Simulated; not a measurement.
# YCo5: levels of theory, part 2 of 4

The task, for YCo5: compare levels of theory.

DFT LDA, scalar-relativistic, plane waves, PAW, and further levels as typed in the inputs. The steps go on from the part before.

### Step 3. Single point: PBE

input.yaml

```yaml
crystal:
  lattice:
    - [4.945, 0.0, 0.0]
    - [-2.4725, 4.2824956217, 0.0]
    - [0.0, 0.0, 3.968]
  atoms:
    - { symbol: "Y", position: [0.0, 0.0, 0.0], spin: -0.3 }
    - { symbol: Co, position: [0.3333333333, 0.6666666667, 0.0], spin: 1.6 }
    - { symbol: Co, position: [0.6666666667, 0.3333333333, 0.0], spin: 1.6 }
    - { symbol: Co, position: [0.5, 0.0, 0.5], spin: 1.6 }
    - { symbol: Co, position: [0.5, 0.5, 0.5], spin: 1.6 }
    - { symbol: Co, position: [0.0, 0.5, 0.5], spin: 1.6 }
magnetization:
  spin_polarized: true
scf:
  occupations: { method: gaussian, width: 0.05 }
output:
  forces: true
  stress: true
  populations: true
  dos: { de: 0.01, method: tetrahedron }
hamiltonian:
  xc: pbe
kpoints:
  mp_grid: { grid: [16, 16, 20] }
```

Launch:

```console
$ dft run input.yaml --threads 4 --pin off --max-ram 8192MiB --backend cpu --events-out ev --progress --plain --runs-dir out
```

Log:

```text
Warning: RAYON_NUM_THREADS=4 ignored (pool sized by the plan → 4); use --threads N
Engine: dft, aarch64-unknown-linux-gnu
Pseudopotentials: kind: paw
Pseudopotential: Y, paw, valence charge 11, recommended cutoff 420 eV (normal), Y.paw
Pseudopotential: Co, paw, valence charge 17, recommended cutoff 420 eV (normal), Co.paw
Functional definition: PBE
  parameter kappa = 0.804
  parameter beta = 0.06672455060314922
  exchange = pbe_x(kappa = kappa, mu = beta*pi^2/3)
  correlation = pbe_c(beta = beta)
Crystal: 6 atoms, lattice volume = 84.030 Å³
Basis set: ecut = 420 eV, 1675 PW (Γ), exchange–correlation on 72×72×54 points (8 copies of the dense FFT grid, shifted against one another)
Bands: 63, of which v1, the nominal top of the filled ones, is band 48 counted from 1 (47 counted from 0)
Symmetry: 24 space group operations
Space group: P6/mmm (ITA 191), of the structure as read, at distance tolerance 4.4e-5 Å
Magnetic group: BNS 191.233 (UNI 1463), of the structure as read, at distance tolerance 4.4e-5 Å
k-points: 330 of 5120
Non-local potential: Y, projectors of the file, l = 0: 3, l = 1: 2, l = 2: 2, l = 3: 1
Non-local potential: Co, projectors of the file, l = 0: 3, l = 1: 2, l = 2: 3, l = 3: 1
PAW form: soft (Blöchl's): semilocal exchange-correlation on the pseudo side does not see the compensation charge
PAW one-centre angular grid: Y, 590 points (default); XC on 64 Gauss nodes
PAW one-centre angular grid: Co, 590 points (default); XC on 64 Gauss nodes
Initial density: superposition of atomic densities (chi_scale 0.1, normalization cell, long waves kept (reshape's long-wave potential 0.00 eV rms))
Starting moments: Σ|m| = 8.3 μB on 6 of 6 sites
Initial wavefunctions: pseudopotential atomic-orbital guess
Functional: x = pbe(κ = 0.804, μ = 0.2195149727645171), c = pbe(β = 0.06672455060314922)
SCF iter   1: F=—  HF=-29481.235324 eV  |F-HF|=—  |Δ(HF+E_count)|=         —  Δρ=1.21e-1 (↑3.84e-2 ↓1.21e-1)  dr2=1.30e1  dr2_m=1.43e0  M=8.330 μB ∫|m|=9.232 μB  β_m=0.30  ethr=3.10e-3  ⟨swp⟩=5.3  Hψ=126483  notcnv=0  defer=143
Mixer restart at iter 1: flushing history
preconditioner: auto → Kerker (q_TF=auto, 2.790 Å⁻¹)  [metal: Δε(μ)=0.002 eV  Ē_g=8.411 eV  σ=0.050 eV  W_gap=0.02  n_scr=26 (ndim 8)  ℏωp=29.8 eV  f_vac=0.000  D(μ)=8.71/eV (n_scr^D=130)]
spin=Collinear: Kerker preconditioning applied to the charge; magnetization (m = ρ↑ − ρ↓) channel mixes plain (no charge-response kernel on spin).
SCF iter   2: F=—  HF=-29476.748522 eV  |F-HF|=—  |Δ(HF+E_count)|=    4.49e0  Δρ=4.39e-2 (↑2.38e-2 ↓4.39e-2)  dr2=5.81e-1  dr2_m=8.08e-1  M=8.119 μB ∫|m|=9.210 μB  β_m=0.35  ethr=3.10e-3  ⟨swp⟩=2.2  Hψ=71893  notcnv=0  defer=3756
SCF iter   3: F=—  HF=-29477.897154 eV  |F-HF|=—  |Δ(HF+E_count)|=    1.15e0  Δρ=2.22e-2 (↑2.22e-2 ↓1.21e-2)  dr2=3.15e-1  dr2_m=1.75e-1  M=7.797 μB ∫|m|=9.035 μB  β_m=0.54  ethr=6.05e-4  ⟨swp⟩=2.5  Hψ=61624  notcnv=0  defer=3777
SCF iter   4: F=—  HF=-29479.506492 eV  |F-HF|=—  |Δ(HF+E_count)|=    1.61e0  Δρ=1.76e-2 (↑1.76e-2 ↓1.51e-2)  dr2=8.72e-1  dr2_m=8.36e-3  M=7.447 μB ∫|m|=8.807 μB  β_m=0.77  ethr=3.28e-4  ⟨swp⟩=2.1  Hψ=62945  notcnv=0  defer=3778
SCF iter   5: F=—  HF=-29480.078518 eV  |F-HF|=—  |Δ(HF+E_count)|=   5.72e-1  Δρ=3.83e-3 (↑3.43e-3 ↓3.83e-3)  dr2=9.13e-2  dr2_m=2.13e-3  M=7.202 μB ∫|m|=8.672 μB  β_m=0.88  ethr=3.28e-4  ⟨swp⟩=2.9  Hψ=81442  notcnv=0  defer=3776
SCF iter   6: F=—  HF=-29480.073241 eV  |F-HF|=—  |Δ(HF+E_count)|=   5.28e-3  Δρ=1.12e-2 (↑6.78e-3 ↓1.12e-2)  dr2=1.50e-1  dr2_m=5.25e-3  M=7.186 μB ∫|m|=8.747 μB  β_m=0.65  ethr=9.51e-5  ⟨swp⟩=2.2  Hψ=84034  notcnv=0  defer=3894
SCF iter   7: F=—  HF=-29480.056380 eV  |F-HF|=—  |Δ(HF+E_count)|=   1.69e-2  Δρ=2.40e-3 (↑1.59e-3 ↓2.40e-3)  dr2=1.10e-2  dr2_m=2.58e-4  M=7.164 μB ∫|m|=8.753 μB  β_m=0.73  ethr=9.51e-5  ⟨swp⟩=2.0  Hψ=62102  notcnv=0  defer=3897
SCF iter   8: F=—  HF=-29480.065163 eV  |F-HF|=—  |Δ(HF+E_count)|=   8.78e-3  Δρ=1.48e-3 (↑5.56e-4 ↓1.48e-3)  dr2=3.00e-3  dr2_m=2.71e-4  M=7.185 μB ∫|m|=8.776 μB  β_m=0.86  ethr=1.14e-5  ⟨swp⟩=2.1  Hψ=57130  notcnv=0  defer=3896
SCF iter   9: F=—  HF=-29480.067052 eV  |F-HF|=—  |Δ(HF+E_count)|=   1.89e-3  Δρ=8.21e-4 (↑3.70e-4 ↓8.21e-4)  dr2=9.66e-4  dr2_m=5.50e-5  M=7.195 μB ∫|m|=8.789 μB  β_m=0.93  ethr=3.12e-6  ⟨swp⟩=2.0  Hψ=53465  notcnv=0  defer=3896
SCF iter  10: F=—  HF=-29480.067311 eV  |F-HF|=—  |Δ(HF+E_count)|=   2.59e-4  Δρ=2.49e-4 (↑5.09e-5 ↓2.49e-4)  dr2=5.75e-5  dr2_m=1.05e-5  M=7.201 μB ∫|m|=8.793 μB  β_m=0.97  ethr=1.01e-6  ⟨swp⟩=2.0  Hψ=57289  notcnv=0  defer=3897
SCF iter  11: F=—  HF=-29480.067326 eV  |F-HF|=—  |Δ(HF+E_count)|=   1.50e-5  Δρ=3.06e-4 (↑1.23e-4 ↓3.06e-4)  dr2=1.17e-4  dr2_m=7.88e-6  M=7.201 μB ∫|m|=8.792 μB  β_m=0.97  ethr=5.99e-8  ⟨swp⟩=2.0  Hψ=70390  notcnv=0  defer=3897
SCF iter  12: F=—  HF=-29480.067327 eV  |F-HF|=—  |Δ(HF+E_count)|=   1.05e-6  Δρ=1.39e-4 (↑6.78e-5 ↓1.39e-4)  dr2=2.74e-5  dr2_m=1.25e-6  M=7.200 μB ∫|m|=8.792 μB  β_m=0.95  ethr=5.99e-8  ⟨swp⟩=2.3  Hψ=64719  notcnv=0  defer=3897
SCF iter  13: F=—  HF=-29480.067326 eV  |F-HF|=—  |Δ(HF+E_count)|=   3.08e-7  Δρ=3.71e-5 (↑1.40e-5 ↓3.71e-5)  dr2=1.64e-6  dr2_m=1.33e-7  M=7.200 μB ∫|m|=8.791 μB  β_m=0.97  ethr=2.85e-8  ⟨swp⟩=2.0  Hψ=54862  notcnv=0  defer=3897
SCF iter  14: F=—  HF=-29480.067326 eV  |F-HF|=—  |Δ(HF+E_count)|=   2.34e-8  Δρ=1.75e-5 (↑3.86e-6 ↓1.75e-5)  dr2=3.13e-7  dr2_m=5.81e-8  M=7.200 μB ∫|m|=8.791 μB  β_m=0.94  ethr=1.71e-9  ⟨swp⟩=2.1  Hψ=55111  notcnv=0  defer=3897
SCF iter  15: F=—  HF=-29480.067326 eV  |F-HF|=—  |Δ(HF+E_count)|=   3.87e-8  Δρ=1.14e-5 (↑2.94e-6 ↓1.14e-5)  dr2=1.17e-7  dr2_m=1.71e-8  M=7.200 μB ∫|m|=8.791 μB  β_m=0.97  ethr=3.26e-10  ⟨swp⟩=1.8  Hψ=48420  notcnv=0  defer=3897
SCF iter  16: F=—  HF=-29480.067326 eV  |F-HF|=—  |Δ(HF+E_count)|=  8.19e-10  Δρ=2.64e-6 (↑5.39e-7 ↓2.64e-6)  dr2=8.29e-9  dr2_m=1.10e-9  M=7.200 μB ∫|m|=8.791 μB  β_m=0.94  ethr=1.21e-10  ⟨swp⟩=2.0  Hψ=52264  notcnv=0  defer=3897
SCF iter  17: F=-29480.067326 eV  HF=-29480.067326 eV  |F-HF|=2.88e-9  |Δ(HF+E_count)|=  6.15e-10  Δρ=1.66e-6 (↑4.28e-7 ↓1.66e-6)  dr2=3.25e-9  dr2_m=3.14e-10  M=7.200 μB ∫|m|=8.791 μB  ethr=8.64e-12  ⟨swp⟩=6.5  Hψ=131839  notcnv=0
SCF 1 converged in 17 iterations: F = -29480.067326 eV  dr2 = 3.25e-9
SCF converged after 17 iterations
Magnetization: 7.2000 μB (51.6000 up, 44.4000 down)
Absolute magnetization: 8.7923 μB (∫|ρ↑−ρ↓|, with the PAW one-centre terms)
Spin contamination: 0.3067 ħ² per cell (⟨S²⟩ above its minimum at these occupations)
Per-site moments (μB) at R_I (Å): [(-0.18977983355967668, 1.1776862959694314), (1.574625432838931, 1.0082235927256165), (1.5746254328389313, 1.0082235927256165), (1.6067516967089674, 1.0082235927256165), (1.6067516967089683, 1.0082235927256165), (1.6067516967089677, 1.0082235927256165)]
Free energy (F): -29480.067326 eV
Harris-Foulkes:  -29480.067326 eV  (|F-HF|=2.88e-9)
Internal energy: -29480.052821 eV  (E = F + TS)
E sigma→0 (E₀):  -29480.060074 eV
Entropy (-TS):   -0.014505 eV (-2.417 meV/atom)
Fermi energy:    15.670604 eV
--- Per-component energies (eV) ---
  E_band       = -1525.468291
  E_kinetic    = 2575.082276
  E_local      = -17834.088561  (includes V_loc(G=0)·N_el)
  E_nonlocal   = 2320.335951
  E_hartree    = 7568.988233
  E_xc         = -968.134884
  E_vxc        = -1224.561699  (∫ρ·V_xc dr)
  E_paw        = -10402.947334  (= ΣΔE_a)
  E_vpaw       = -2500.219102  (= ΣTr[D̂ρ^β])
  E_aug_tail   = 0.000475  (compensation charges beyond the density's cutoff)
  E_ewald      = -12739.288976
  E_smearing   = -0.014505  (= −TS)
  E_closure    = 0.000000  (closes the sum)
  Σ components = -29480.067326   (vs F -29480.067326, Δ=0.00e0)
--- Forces (eV/Å), atoms counted from 1 ---
  atom   1  Y      0.00000000     0.00000000     0.00000000
  atom   2  Co    -0.00000000     0.00000000     0.00000000
  atom   3  Co    -0.00000000    -0.00000000     0.00000000
  atom   4  Co     0.00000000     0.00000000     0.00000000
  atom   5  Co     0.00000000     0.00000000     0.00000000
  atom   6  Co    -0.00000000    -0.00000000     0.00000000
  max |Σ_I F_I| component: 6.94e-18 eV/Å
--- Stress (GPa, compression-positive) ---
       -2.058893       0.000000       0.000000
       -0.000000      -2.058893       0.000000
        0.000000       0.000000      -2.422460
  P = ⅓ Tr σ = -2.1801 GPa (-21.801 kbar)
--- Band table (eV; the first three rows and the last of 660) ---
  k-point 0 ↑: bands = ["-80.3725", "-80.3345", "-80.3345", "-80.2839", "-80.2790", "-43.7817", "-43.7806", "-43.6576", "-43.6576", "-43.6404", "-43.5866", "-43.5866", "-43.5356", "-43.5356", "-43.5199", "-43.5199", "-43.5116", "-43.4750", "-43.4714", "-43.4714", "-26.1654", "-6.2211", "-6.2211", "-6.1721", "7.7832", "10.6854", "11.7761", "11.7761", "11.8552", "11.8552", "11.9885", "12.0077", "12.1650", "12.1650", "12.5414", "12.9619", "12.9619", "13.2879", "13.2879", "13.6495", "13.6495", "13.6921", "13.9032", "14.0448", "14.0448", "14.3221", "14.3221", "15.1629", "15.1723", "15.1723", "16.5828", "16.8358", "16.8358", "17.0812", "17.7154", "18.0878", "18.0878", "19.8894", "19.8894", "23.5250", "23.8157", "23.8157", "26.1128"]
  k-point 1 ↑: bands = ["-80.3723", "-80.3345", "-80.3345", "-80.2839", "-80.2792", "-43.7833", "-43.7798", "-43.6573", "-43.6573", "-43.6376", "-43.5895", "-43.5895", "-43.5355", "-43.5355", "-43.5171", "-43.5171", "-43.5116", "-43.4769", "-43.4718", "-43.4718", "-26.1653", "-6.2209", "-6.2209", "-6.1753", "7.8108", "10.6931", "11.7855", "11.7855", "11.8423", "11.8423", "11.9148", "11.9971", "12.1728", "12.1728", "12.6524", "12.9797", "12.9797", "13.2588", "13.2588", "13.6800", "13.6859", "13.6859", "13.9022", "14.0455", "14.0455", "14.3262", "14.3262", "15.1423", "15.1423", "15.1629", "16.5821", "16.8212", "16.8212", "16.8425", "17.8817", "18.0134", "18.0134", "19.9981", "19.9981", "23.6351", "23.7869", "23.7869", "26.0133"]
  k-point 2 ↑: bands = ["-80.3717", "-80.3345", "-80.3345", "-80.2839", "-80.2797", "-43.7908", "-43.7744", "-43.6565", "-43.6565", "-43.6301", "-43.5966", "-43.5966", "-43.5350", "-43.5350", "-43.5116", "-43.5099", "-43.5099", "-43.4825", "-43.4731", "-43.4731", "-26.1648", "-6.2202", "-6.2202", "-6.1844", "7.8932", "10.7152", "11.7381", "11.8067", "11.8067", "11.8133", "11.8133", "12.0214", "12.1968", "12.1968", "12.8824", "13.0273", "13.0273", "13.1950", "13.1950", "13.6443", "13.7716", "13.7716", "13.8991", "14.0478", "14.0478", "14.3399", "14.3399", "15.0550", "15.0550", "15.1629", "16.3744", "16.5799", "16.7773", "16.7773", "17.8318", "17.8318", "18.1560", "20.2805", "20.2805", "23.6995", "23.6995", "23.9272", "25.6736"]
  k-point 329 ↓: bands = ["-78.4125", "-78.4101", "-78.3980", "-78.3977", "-78.3959", "-41.8756", "-41.8589", "-41.8062", "-41.7829", "-41.7786", "-41.7000", "-41.6840", "-41.6810", "-41.6687", "-41.6630", "-41.6382", "-41.6378", "-41.6340", "-41.6331", "-41.6123", "-26.2850", "-6.4479", "-6.3905", "-6.3873", "11.3004", "11.5343", "11.8405", "11.8535", "12.6336", "12.7111", "13.5809", "13.6190", "13.6435", "13.6670", "13.7527", "14.2358", "14.2844", "14.2911", "14.3102", "14.3957", "14.5089", "15.0391", "15.2882", "15.3405", "15.6643", "15.7386", "15.8978", "15.9262", "16.1946", "16.3810", "16.4639", "16.8984", "17.0487", "17.1090", "17.8253", "19.6366", "19.7282", "19.7978", "20.2038", "20.9564", "25.1690", "25.3721", "25.6520"]
--- Löwdin populations: 6 sites ---
  site symbol       q [e]    m [muB]
     0      Y     11.1542    -0.4914
     1     Co     16.7444     1.5845
     2     Co     16.7444     1.5845
     3     Co     16.7639     1.6079
     4     Co     16.7639     1.6079
     5     Co     16.7639     1.6079
  spilling = 0.011098 (of n_electrons = 96.000000)
```

Wall time 2.3 min (4 threads of Arm Neoverse V1, shared host); peak memory 2.3 GiB.

Site by site:

| atom | moment in the atom's sphere (μB) | Löwdin electrons |
| --- | --- | --- |
| Y1 | -0.19 | 11.15 |
| Co2 | 1.57 | 16.74 |
| Co3 | 1.57 | 16.74 |
| Co4 | 1.61 | 16.76 |
| Co5 | 1.61 | 16.76 |
| Co6 | 1.61 | 16.76 |

The Löwdin counts miss 1.07 of the 96 electrons, which the atomic orbitals do not span, so they are no charges.

States per cell in windows of 1 eV, from dos.tsv and pdos.tsv (zero at the Fermi level):

```csv
from,to,total
-7,-6,0.78
-6,-5,1.25
-5,-4,3.13
-4,-3,9.25
-3,-2,11.51
-2,-1,14.93
-1,0,6.90
0,1,7.67
1,2,4.00
2,3,3.30
3,4,2.48
4,5,2.17
5,6,2.07
```

Below -7 eV lie 48 or so more states.

(Part 2 of 4 ends here.)
